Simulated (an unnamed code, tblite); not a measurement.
# The cluster B₂As₃−: which isomer is lowest

Which shape does the cluster B₂As₃− prefer? Candidates from a tight-binding search are relaxed and compared.

Method: relaxed with PBE-D4/def2-SVPD, singlet; program: unnamed code, Gaussian basis.

3 further runs of the same task are left out: 3 set aside as unsound or not needed.

### 1 Starting geometry

5 atoms, charge -1, spin multiplicity 1.

Atoms are counted from 1 here; the program's logs count them from 0.

Bond lengths: B1–B2 1.859 Å, B1–As4 1.837 Å, B1–As5 1.891 Å, B2–As3 1.837 Å, B2–As5 1.892 Å, As3–As4 2.572 Å. Angles: B2–B1–As4 101.3°, B2–B1–As5 60.6°, As4–B1–As5 161.8°, B1–B2–As3 101.1°, B1–B2–As5 60.6°, As3–B2–As5 161.7°, B2–As3–As4 78.8°, B1–As4–As3 78.8°, B1–As5–B2 58.9°.

Geometry (Å):

```
B     0.44701    0.10721   -0.89674
B    -0.02066   -0.73204    0.69471
As   -1.09635    0.54296    1.46501
As   -0.43723    1.70889   -0.73102
As    1.10723   -1.62702   -0.53196
```

The ion is computed in the gas phase, without counter-ions or solvent.

A search from random starts with GFN2-xTB found 7 distinct shapes; 2 go on here. The structure above is candidate A, which lies 0.00 eV above the lowest at that level; B lies 0.19 eV above the lowest at that level.

### 2 Relaxing candidate A

in.yaml reads:

```yaml
crystal:
  periodic: [false, false, false]
  atoms:
    - {symbol: B, position_ang: [0.447010, 0.107210, -0.896740]}
    - {symbol: B, position_ang: [-0.020660, -0.732040, 0.694710]}
    - {symbol: As, position_ang: [-1.096350, 0.542960, 1.465010]}
    - {symbol: As, position_ang: [-0.437230, 1.708890, -0.731020]}
    - {symbol: As, position_ang: [1.107230, -1.627020, -0.531960]}
basis:
  gaussian: {orbitals: def2-SVPD}
total_charge: -1
hamiltonian: {xc: pbe, dispersion: d4}
scf: {lower_state_search: "off"}
output: {orbitals: {seedname: orbitals}}
relax: {f_tol: 0.02, max_steps: 100}
```

Started as:

```bash
> dft run in.yaml --threads 4 --pin off --events-out ev --progress --plain --max-ram 4787MiB
```

Standard output:

```text
Functional definition: PBE
  name "PBE"
  cite "Perdew, Burke & Ernzerhof, Phys. Rev. Lett. 77, 3865 (1996) doi:10.1103/PhysRevLett.77.3865"
  parent pbe
  parameter kappa = 0.804
  parameter beta = 0.06672455060314922
  exchange = pbe_x(kappa = kappa, mu = beta*pi^2/3)
  correlation = pbe_c(beta = beta)
these checks for a lower state are left out or cut short: stability, starts, cluster_reference, orbital_swaps, neighbouring_geometries, increment
1518 factors; their error is unknown
mean field evaluation 1: about -183821.6475 eV, gradient 4.1e1 eV
mean field evaluation 2: about -183801.6682 eV, gradient 8.4e1 eV
mean field evaluation 4: about -183824.6657 eV, gradient 6.2e0 eV
mean field evaluation 8: about -183824.8226 eV, gradient 5.8e-2 eV
mean field evaluation 16: about -183824.7751 eV, gradient 1.0e-4 eV
mean field -183824.77511440 eV, -6755.4358845464 hartree, gradient 2.9e-6 eV, S^2 0.000000; 0 other end points of the search recorded, 0 dependent functions left out
the calculation of the forces begins
reference -183824.77515256 eV, -6755.4358859487 hartree; 55, 55 occupied and 99, 99 virtual orbitals, 1518 factors
relax step   1: F+E_penalty+E_count = -183825.07121879 eV  Δ(F+E_penalty+E_count) = +0.000e0 eV  max|allowed force component| = 1.544e0 eV/Å  Δτ_max = 0.0000 Å  (18 SCF iters, accepted)
these checks for a lower state are left out or cut short: stability, starts, cluster_reference, orbital_swaps, neighbouring_geometries, increment
1518 factors; their error is unknown
mean field -183824.89222079 eV, -6755.4401881270 hartree, gradient 2.7e-6 eV, S^2 0.000000; 0 other end points of the search recorded, 0 dependent functions left out
the calculation of the forces begins
reference -183824.89225933 eV, -6755.4401895432 hartree; 55, 55 occupied and 99, 99 virtual orbitals, 1518 factors
relax step   2: F+E_penalty+E_count = -183825.18484354 eV  Δ(F+E_penalty+E_count) = -1.136e-1 eV  max|allowed force component| = 6.066e-1 eV/Å  Δτ_max = 0.0455 Å  (20 SCF iters, accepted)
these checks for a lower state are left out or cut short: stability, starts, cluster_reference, orbital_swaps, neighbouring_geometries, increment
1518 factors; their error is unknown
mean field evaluation 32: about -183824.9328 eV, gradient 4.0e-2 eV
mean field -183824.93282313 eV, -6755.4416802352 hartree, gradient 1.8e-6 eV, S^2 0.000000; 0 other end points of the search recorded, 0 dependent functions left out
the calculation of the forces begins
reference -183824.93286248 eV, -6755.4416816814 hartree; 55, 55 occupied and 99, 99 virtual orbitals, 1518 factors
relax step   3: F+E_penalty+E_count = -183825.22227763 eV  Δ(F+E_penalty+E_count) = -3.743e-2 eV  max|allowed force component| = 9.452e-1 eV/Å  Δτ_max = 0.1087 Å  (32 SCF iters, accepted)
these checks for a lower state are left out or cut short: stability, starts, cluster_reference, orbital_swaps, neighbouring_geometries, increment
1518 factors; their error is unknown
mean field -183824.92018999 eV, -6755.4412159761 hartree, gradient 2.6e-6 eV, S^2 0.000000; 0 other end points of the search recorded, 0 dependent functions left out
the calculation of the forces begins
reference -183824.92022975 eV, -6755.4412174370 hartree; 55, 55 occupied and 99, 99 virtual orbitals, 1518 factors
relax step   4: F+E_penalty+E_count = -183825.20755531 eV  Δ(F+E_penalty+E_count) = +1.472e-2 eV  max|allowed force component| = 1.859e0 eV/Å  Δτ_max = 0.1932 Å  (27 SCF iters, rejected (line search))
these checks for a lower state are left out or cut short: stability, starts, cluster_reference, orbital_swaps, neighbouring_geometries, increment
1518 factors; their error is unknown
mean field -183825.03250799 eV, -6755.4453435863 hartree, gradient 2.8e-6 eV, S^2 0.000000; 0 other end points of the search recorded, 0 dependent functions left out
the calculation of the forces begins
reference -183825.03254770 eV, -6755.4453450458 hartree; 55, 55 occupied and 99, 99 virtual orbitals, 1518 factors
relax step   5: F+E_penalty+E_count = -183825.32251461 eV  Δ(F+E_penalty+E_count) = -1.002e-1 eV  max|allowed force component| = 8.650e-1 eV/Å  Δτ_max = 0.0937 Å  (26 SCF iters, accepted)
these checks for a lower state are left out or cut short: stability, starts, cluster_reference, orbital_swaps, neighbouring_geometries, increment
1518 factors; their error is unknown
mean field -183825.13567438 eV, -6755.4491348812 hartree, gradient 2.5e-6 eV, S^2 0.000000; 0 other end points of the search recorded, 0 dependent functions left out
the calculation of the forces begins
reference -183825.13571394 eV, -6755.4491363350 hartree; 55, 55 occupied and 99, 99 virtual orbitals, 1518 factors
relax step   6: F+E_penalty+E_count = -183825.42762811 eV  Δ(F+E_penalty+E_count) = -1.051e-1 eV  max|allowed force component| = 4.789e-1 eV/Å  Δτ_max = 0.0979 Å  (26 SCF iters, accepted)
these checks for a lower state are left out or cut short: stability, starts, cluster_reference, orbital_swaps, neighbouring_geometries, increment
1518 factors; their error is unknown
mean field evaluation 64: about -183825.1509 eV, gradient 6.1e-4 eV
mean field -183825.15085577 eV, -6755.4496927872 hartree, gradient 2.3e-6 eV, S^2 0.000000; 0 other end points of the search recorded, 0 dependent functions left out
the calculation of the forces begins
reference -183825.15089516 eV, -6755.4496942345 hartree; 55, 55 occupied and 99, 99 virtual orbitals, 1518 factors
relax step   7: F+E_penalty+E_count = -183825.44396783 eV  Δ(F+E_penalty+E_count) = -1.634e-2 eV  max|allowed force component| = 3.424e-1 eV/Å  Δτ_max = 0.0429 Å  (22 SCF iters, accepted)
these checks for a lower state are left out or cut short: stability, starts, cluster_reference, orbital_swaps, neighbouring_geometries, increment
1518 factors; their error is unknown
mean field -183825.15867088 eV, -6755.4499799871 hartree, gradient 1.5e-6 eV, S^2 0.000000; 0 other end points of the search recorded, 0 dependent functions left out
the calculation of the forces begins
reference -183825.15871016 eV, -6755.4499814306 hartree; 55, 55 occupied and 99, 99 virtual orbitals, 1518 factors
relax step   8: F+E_penalty+E_count = -183825.45197584 eV  Δ(F+E_penalty+E_count) = -8.008e-3 eV  max|allowed force component| = 1.875e-1 eV/Å  Δτ_max = 0.0234 Å  (23 SCF iters, accepted)
these checks for a lower state are left out or cut short: stability, starts, cluster_reference, orbital_swaps, neighbouring_geometries, increment
1518 factors; their error is unknown
mean field -183825.16373296 eV, -6755.4501660150 hartree, gradient 1.9e-6 eV, S^2 0.000000; 0 other end points of the search recorded, 0 dependent functions left out
the calculation of the forces begins
reference -183825.16377220 eV, -6755.4501674570 hartree; 55, 55 occupied and 99, 99 virtual orbitals, 1518 factors
relax step   9: F+E_penalty+E_count = -183825.45693811 eV  Δ(F+E_penalty+E_count) = -4.962e-3 eV  max|allowed force component| = 1.005e-1 eV/Å  Δτ_max = 0.0287 Å  (23 SCF iters, accepted)
these checks for a lower state are left out or cut short: stability, starts, cluster_reference, orbital_swaps, neighbouring_geometries, increment
1518 factors; their error is unknown
mean field -183825.17990042 eV, -6755.4507601581 hartree, gradient 3.5e-6 eV, S^2 0.000000; 0 other end points of the search recorded, 0 dependent functions left out
the calculation of the forces begins
reference -183825.17993959 eV, -6755.4507615976 hartree; 55, 55 occupied and 99, 99 virtual orbitals, 1518 factors
relax step  10: F+E_penalty+E_count = -183825.47184887 eV  Δ(F+E_penalty+E_count) = -1.491e-2 eV  max|allowed force component| = 3.263e-1 eV/Å  Δτ_max = 0.0698 Å  (23 SCF iters, accepted)
these checks for a lower state are left out or cut short: stability, starts, cluster_reference, orbital_swaps, neighbouring_geometries, increment
1518 factors; their error is unknown
mean field evaluation 96: about -183825.2207 eV, gradient 1.8e-6 eV
mean field -183825.22074091 eV, -6755.4522610184 hartree, gradient 1.8e-6 eV, S^2 0.000000; 0 other end points of the search recorded, 0 dependent functions left out
the calculation of the forces begins
reference -183825.22078000 eV, -6755.4522624550 hartree; 55, 55 occupied and 99, 99 virtual orbitals, 1518 factors
relax step  11: F+E_penalty+E_count = -183825.50970517 eV  Δ(F+E_penalty+E_count) = -3.786e-2 eV  max|allowed force component| = 4.926e-1 eV/Å  Δτ_max = 0.0829 Å  (29 SCF iters, accepted)
these checks for a lower state are left out or cut short: stability, starts, cluster_reference, orbital_swaps, neighbouring_geometries, increment
1518 factors; their error is unknown
mean field -183825.26861728 eV, -6755.4540204429 hartree, gradient 1.9e-6 eV, S^2 0.000000; 0 other end points of the search recorded, 0 dependent functions left out
the calculation of the forces begins
reference -183825.26865618 eV, -6755.4540218723 hartree; 55, 55 occupied and 99, 99 virtual orbitals, 1518 factors
relax step  12: F+E_penalty+E_count = -183825.55379239 eV  Δ(F+E_penalty+E_count) = -4.409e-2 eV  max|allowed force component| = 5.279e-1 eV/Å  Δτ_max = 0.0976 Å  (29 SCF iters, accepted)
these checks for a lower state are left out or cut short: stability, starts, cluster_reference, orbital_swaps, neighbouring_geometries, increment
1518 factors; their error is unknown
mean field -183825.27467376 eV, -6755.4542430142 hartree, gradient 2.7e-6 eV, S^2 0.000000; 0 other end points of the search recorded, 0 dependent functions left out
the calculation of the forces begins
reference -183825.27471246 eV, -6755.4542444365 hartree; 55, 55 occupied and 99, 99 virtual orbitals, 1518 factors
relax step  13: F+E_penalty+E_count = -183825.56017602 eV  Δ(F+E_penalty+E_count) = -6.384e-3 eV  max|allowed force component| = 3.716e-1 eV/Å  Δτ_max = 0.0802 Å  (28 SCF iters, accepted)
these checks for a lower state are left out or cut short: stability, starts, cluster_reference, orbital_swaps, neighbouring_geometries, increment
1518 factors; their error is unknown
mean field -183825.25218114 eV, -6755.4534164256 hartree, gradient 1.7e-6 eV, S^2 0.000000; 0 other end points of the search recorded, 0 dependent functions left out
the calculation of the forces begins
reference -183825.25221973 eV, -6755.4534178439 hartree; 55, 55 occupied and 99, 99 virtual orbitals, 1518 factors
relax step  14: F+E_penalty+E_count = -183825.53852505 eV  Δ(F+E_penalty+E_count) = +2.165e-2 eV  max|allowed force component| = 2.830e-1 eV/Å  Δτ_max = 0.1030 Å  (29 SCF iters, rejected (line search))
these checks for a lower state are left out or cut short: stability, starts, cluster_reference, orbital_swaps, neighbouring_geometries, increment
1518 factors; their error is unknown
mean field -183825.28914563 eV, -6755.4547748457 hartree, gradient 1.2e-6 eV, S^2 0.000000; 0 other end points of the search recorded, 0 dependent functions left out
the calculation of the forces begins
reference -183825.28918454 eV, -6755.4547762755 hartree; 55, 55 occupied and 99, 99 virtual orbitals, 1518 factors
relax step  15: F+E_penalty+E_count = -183825.57441277 eV  Δ(F+E_penalty+E_count) = -1.424e-2 eV  max|allowed force component| = 5.831e-2 eV/Å  Δτ_max = 0.0510 Å  (23 SCF iters, accepted)
these checks for a lower state are left out or cut short: stability, starts, cluster_reference, orbital_swaps, neighbouring_geometries, increment
1518 factors; their error is unknown
mean field evaluation 128: about -183825.3394 eV, gradient 2.5e0 eV
mean field -183825.28930097 eV, -6755.4547805543 hartree, gradient 1.8e-6 eV, S^2 0.000000; 0 other end points of the search recorded, 0 dependent functions left out
the calculation of the forces begins
reference -183825.28933982 eV, -6755.4547819819 hartree; 55, 55 occupied and 99, 99 virtual orbitals, 1518 factors
relax step  16: F+E_penalty+E_count = -183825.57471440 eV  Δ(F+E_penalty+E_count) = -3.016e-4 eV  max|allowed force component| = 5.240e-2 eV/Å  Δτ_max = 0.0137 Å  (23 SCF iters, accepted)
these checks for a lower state are left out or cut short: stability, starts, cluster_reference, orbital_swaps, neighbouring_geometries, increment
1518 factors; their error is unknown
mean field -183825.28969079 eV, -6755.4547948801 hartree, gradient 1.7e-6 eV, S^2 0.000000; 0 other end points of the search recorded, 0 dependent functions left out
the calculation of the forces begins
reference -183825.28972966 eV, -6755.4547963084 hartree; 55, 55 occupied and 99, 99 virtual orbitals, 1518 factors
relax step  17: F+E_penalty+E_count = -183825.57496166 eV  Δ(F+E_penalty+E_count) = -2.473e-4 eV  max|allowed force component| = 1.583e-2 eV/Å  Δτ_max = 0.0062 Å  (24 SCF iters, accepted)
Total energy: -183825.57500053 eV, -6755.4652798193 hartree
Atom 0 at     0.069253     0.042072    -0.677565 Å, force    -0.001147     0.005101    -0.004516 eV/Å
Atom 1 at     0.298071    -0.779778     0.872895 Å, force    -0.015833     0.008528     0.009473 eV/Å
Atom 2 at    -1.185122     0.477940     1.135661 Å, force     0.013225    -0.004402    -0.003363 eV/Å
Atom 3 at    -0.320897     1.934769    -0.726225 Å, force     0.001566    -0.013959     0.003540 eV/Å
Atom 4 at     1.138695    -1.675002    -0.604767 Å, force     0.002190     0.004732    -0.005134 eV/Å
Dipole moment:    -0.133576     0.085457     0.021107 e Å
Checks for a lower state left out: stability, starts, cluster_reference, orbital_swaps, neighbouring_geometries, increment
```

Run time: 40 s. Hardware: 4 threads of Arm Neoverse N1, shared host.

Relaxation path: (the energy doesn't fall at every step)

| step | energy from step 1 (eV) | largest force component (eV/Å) |
| --- | --- | --- |
| 1 | 0.0000 | 1.5444 |
| 2 | -0.1136 | 0.6066 |
| 3 | -0.1511 | 0.9452 |
| 4 | -0.1363 | 1.8585 |
| 5 | -0.2513 | 0.8650 |
| 6 | -0.3564 | 0.4789 |
| 7 | -0.3727 | 0.3424 |
| 8 | -0.3808 | 0.1875 |
| 9 | -0.3857 | 0.1005 |
| 10 | -0.4006 | 0.3263 |
| 11 | -0.4385 | 0.4926 |
| 12 | -0.4826 | 0.5279 |
| 13 | -0.4890 | 0.3716 |
| 14 | -0.4673 | 0.2830 |
| 15 | -0.5032 | 0.0583 |
| 16 | -0.5035 | 0.0524 |
| 17 | -0.5037 | 0.0158 |

Distances of close pairs at the start and the end, largest changes first:

| bond | before (Å) | after (Å) | change (Å) |
| --- | --- | --- | --- |
| B1–As3 | 2.855 | 2.247 | -0.607 |
| B1–As5 | 1.891 | 2.024 | +0.133 |
| B2–As3 | 1.837 | 1.962 | +0.125 |
| B1–As4 | 1.837 | 1.933 | +0.096 |
| B1–B2 | 1.859 | 1.770 | -0.089 |
| As3–As4 | 2.572 | 2.517 | -0.055 |
| B2–As5 | 1.892 | 1.921 | +0.030 |

### 3 Relaxing candidate B

in.yaml reads:

```yaml
crystal:
  periodic: [false, false, false]
  atoms:
    - {symbol: B, position_ang: [-0.962410, -0.999580, -0.498360]}
    - {symbol: B, position_ang: [1.130430, 0.773240, 0.545570]}
    - {symbol: As, position_ang: [-2.590140, -1.146600, -1.194460]}
    - {symbol: As, position_ang: [0.784140, -1.062680, 0.232210]}
    - {symbol: As, position_ang: [1.637980, 2.435620, 0.915040]}
basis:
  gaussian: {orbitals: def2-SVPD}
total_charge: -1
hamiltonian: {xc: pbe, dispersion: d4}
scf: {lower_state_search: "off"}
output: {orbitals: {seedname: orbitals}}
relax: {f_tol: 0.02, max_steps: 100}
```

Launched as before.

Standard output:

```text
Functional definition: PBE
  name "PBE"
  cite "Perdew, Burke & Ernzerhof, Phys. Rev. Lett. 77, 3865 (1996) doi:10.1103/PhysRevLett.77.3865"
  parent pbe
  parameter kappa = 0.804
  parameter beta = 0.06672455060314922
  exchange = pbe_x(kappa = kappa, mu = beta*pi^2/3)
  correlation = pbe_c(beta = beta)
these checks for a lower state are left out or cut short: stability, starts, cluster_reference, orbital_swaps, neighbouring_geometries, increment
1518 factors; their error is unknown
mean field evaluation 1: about -183819.9941 eV, gradient 4.2e1 eV
mean field evaluation 2: about -183803.0957 eV, gradient 7.7e1 eV
mean field evaluation 4: about -183823.0234 eV, gradient 1.6e1 eV
mean field evaluation 8: about -183824.0446 eV, gradient 6.6e-1 eV
mean field evaluation 16: about -183823.9998 eV, gradient 2.5e-4 eV
mean field -183823.99975304 eV, -6755.4073905420 hartree, gradient 1.8e-6 eV, S^2 0.000000; 0 other end points of the search recorded, 0 dependent functions left out
the calculation of the forces begins
reference -183823.99979726 eV, -6755.4073921670 hartree; 55, 55 occupied and 99, 99 virtual orbitals, 1518 factors
relax step   1: F+E_penalty+E_count = -183824.25614538 eV  Δ(F+E_penalty+E_count) = +0.000e0 eV  max|allowed force component| = 1.384e0 eV/Å  Δτ_max = 0.0000 Å  (19 SCF iters, accepted)
these checks for a lower state are left out or cut short: stability, starts, cluster_reference, orbital_swaps, neighbouring_geometries, increment
1518 factors; their error is unknown
mean field -183824.10407771 eV, -6755.4112244030 hartree, gradient 2.6e-6 eV, S^2 0.000000; 0 other end points of the search recorded, 0 dependent functions left out
the calculation of the forces begins
reference -183824.10412216 eV, -6755.4112260366 hartree; 55, 55 occupied and 99, 99 virtual orbitals, 1518 factors
relax step   2: F+E_penalty+E_count = -183824.35554724 eV  Δ(F+E_penalty+E_count) = -9.940e-2 eV  max|allowed force component| = 4.720e-1 eV/Å  Δτ_max = 0.0612 Å  (22 SCF iters, accepted)
these checks for a lower state are left out or cut short: stability, starts, cluster_reference, orbital_swaps, neighbouring_geometries, increment
1518 factors; their error is unknown
mean field evaluation 32: about -183824.1200 eV, gradient 3.0e-5 eV
mean field -183824.12001475 eV, -6755.4118100783 hartree, gradient 1.2e-6 eV, S^2 0.000000; 0 other end points of the search recorded, 0 dependent functions left out
the calculation of the forces begins
reference -183824.12005920 eV, -6755.4118117119 hartree; 55, 55 occupied and 99, 99 virtual orbitals, 1518 factors
relax step   3: F+E_penalty+E_count = -183824.36964990 eV  Δ(F+E_penalty+E_count) = -1.410e-2 eV  max|allowed force component| = 1.432e-1 eV/Å  Δτ_max = 0.0295 Å  (23 SCF iters, accepted)
these checks for a lower state are left out or cut short: stability, starts, cluster_reference, orbital_swaps, neighbouring_geometries, increment
1518 factors; their error is unknown
mean field -183824.12169494 eV, -6755.4118718243 hartree, gradient 1.8e-6 eV, S^2 0.000000; 0 other end points of the search recorded, 0 dependent functions left out
the calculation of the forces begins
reference -183824.12173945 eV, -6755.4118734598 hartree; 55, 55 occupied and 99, 99 virtual orbitals, 1518 factors
relax step   4: F+E_penalty+E_count = -183824.37113653 eV  Δ(F+E_penalty+E_count) = -1.487e-3 eV  max|allowed force component| = 6.619e-3 eV/Å  Δτ_max = 0.0103 Å  (22 SCF iters, accepted)
Total energy: -183824.37118104 eV, -6755.4210402691 hartree
Atom 0 at    -0.985475    -1.007137    -0.507798 Å, force     0.003789    -0.000689     0.001746 eV/Å
Atom 1 at     1.142106     0.795265     0.553616 Å, force    -0.000333    -0.004101    -0.000279 eV/Å
Atom 2 at    -2.655059    -1.191322    -1.226461 Å, force    -0.006192     0.001015    -0.002633 eV/Å
Atom 3 at     0.804650    -1.089668     0.237475 Å, force     0.002204    -0.002844     0.000463 eV/Å
Atom 4 at     1.693779     2.492862     0.943169 Å, force     0.000532     0.006619     0.000702 eV/Å
Dipole moment:     0.161630    -0.218896     0.047727 e Å
Checks for a lower state left out: stability, starts, cluster_reference, orbital_swaps, neighbouring_geometries, increment
```

Wall time 8.5 s (4 threads of Arm Neoverse N1, shared host).

Relaxation path:

| step | energy from step 1 (eV) | largest force component (eV/Å) |
| --- | --- | --- |
| 1 | 0.0000 | 1.3838 |
| 2 | -0.0994 | 0.4720 |
| 3 | -0.1135 | 0.1432 |
| 4 | -0.1150 | 0.0066 |

Distances of close pairs at the start and the end, largest changes first:

| bond | before (Å) | after (Å) | change (Å) |
| --- | --- | --- | --- |
| B1–As3 | 1.776 | 1.827 | +0.051 |
| B2–As5 | 1.777 | 1.827 | +0.050 |
| B1–As4 | 1.894 | 1.941 | +0.047 |
| B2–As4 | 1.894 | 1.941 | +0.046 |

### 4 The relaxed candidates

| candidate | point group | bonds (count, mean Å) | energy above the lowest (eV) |
| --- | --- | --- | --- |
| A | C1 | As–B 5, 2.02; B–B 1, 1.77; As–As 1, 2.52 | 0.000 |
| B | C2v | As–B 4, 1.88 | 1.204 |

### 5 Candidate B, GFN1-xTB

Tight binding, by tblite at 300 K electronic temperature and without a spin-polarisation term:

```python
tblite.interface.Calculator('GFN1-xTB', numbers, positions, charge=-1, uhf=0).singlepoint()
```

Energy -271.9920 eV, HOMO -3.49 eV, LUMO -2.67 eV.

### 6 Candidate B, GFN2-xTB

Tight binding, by tblite at 300 K electronic temperature and without a spin-polarisation term:

```python
tblite.interface.Calculator('GFN2-xTB', numbers, positions, charge=-1, uhf=0).singlepoint()
```

Energy -261.4670 eV, HOMO -2.97 eV, LUMO -2.45 eV.

(Part 1 of 2 ends here.)
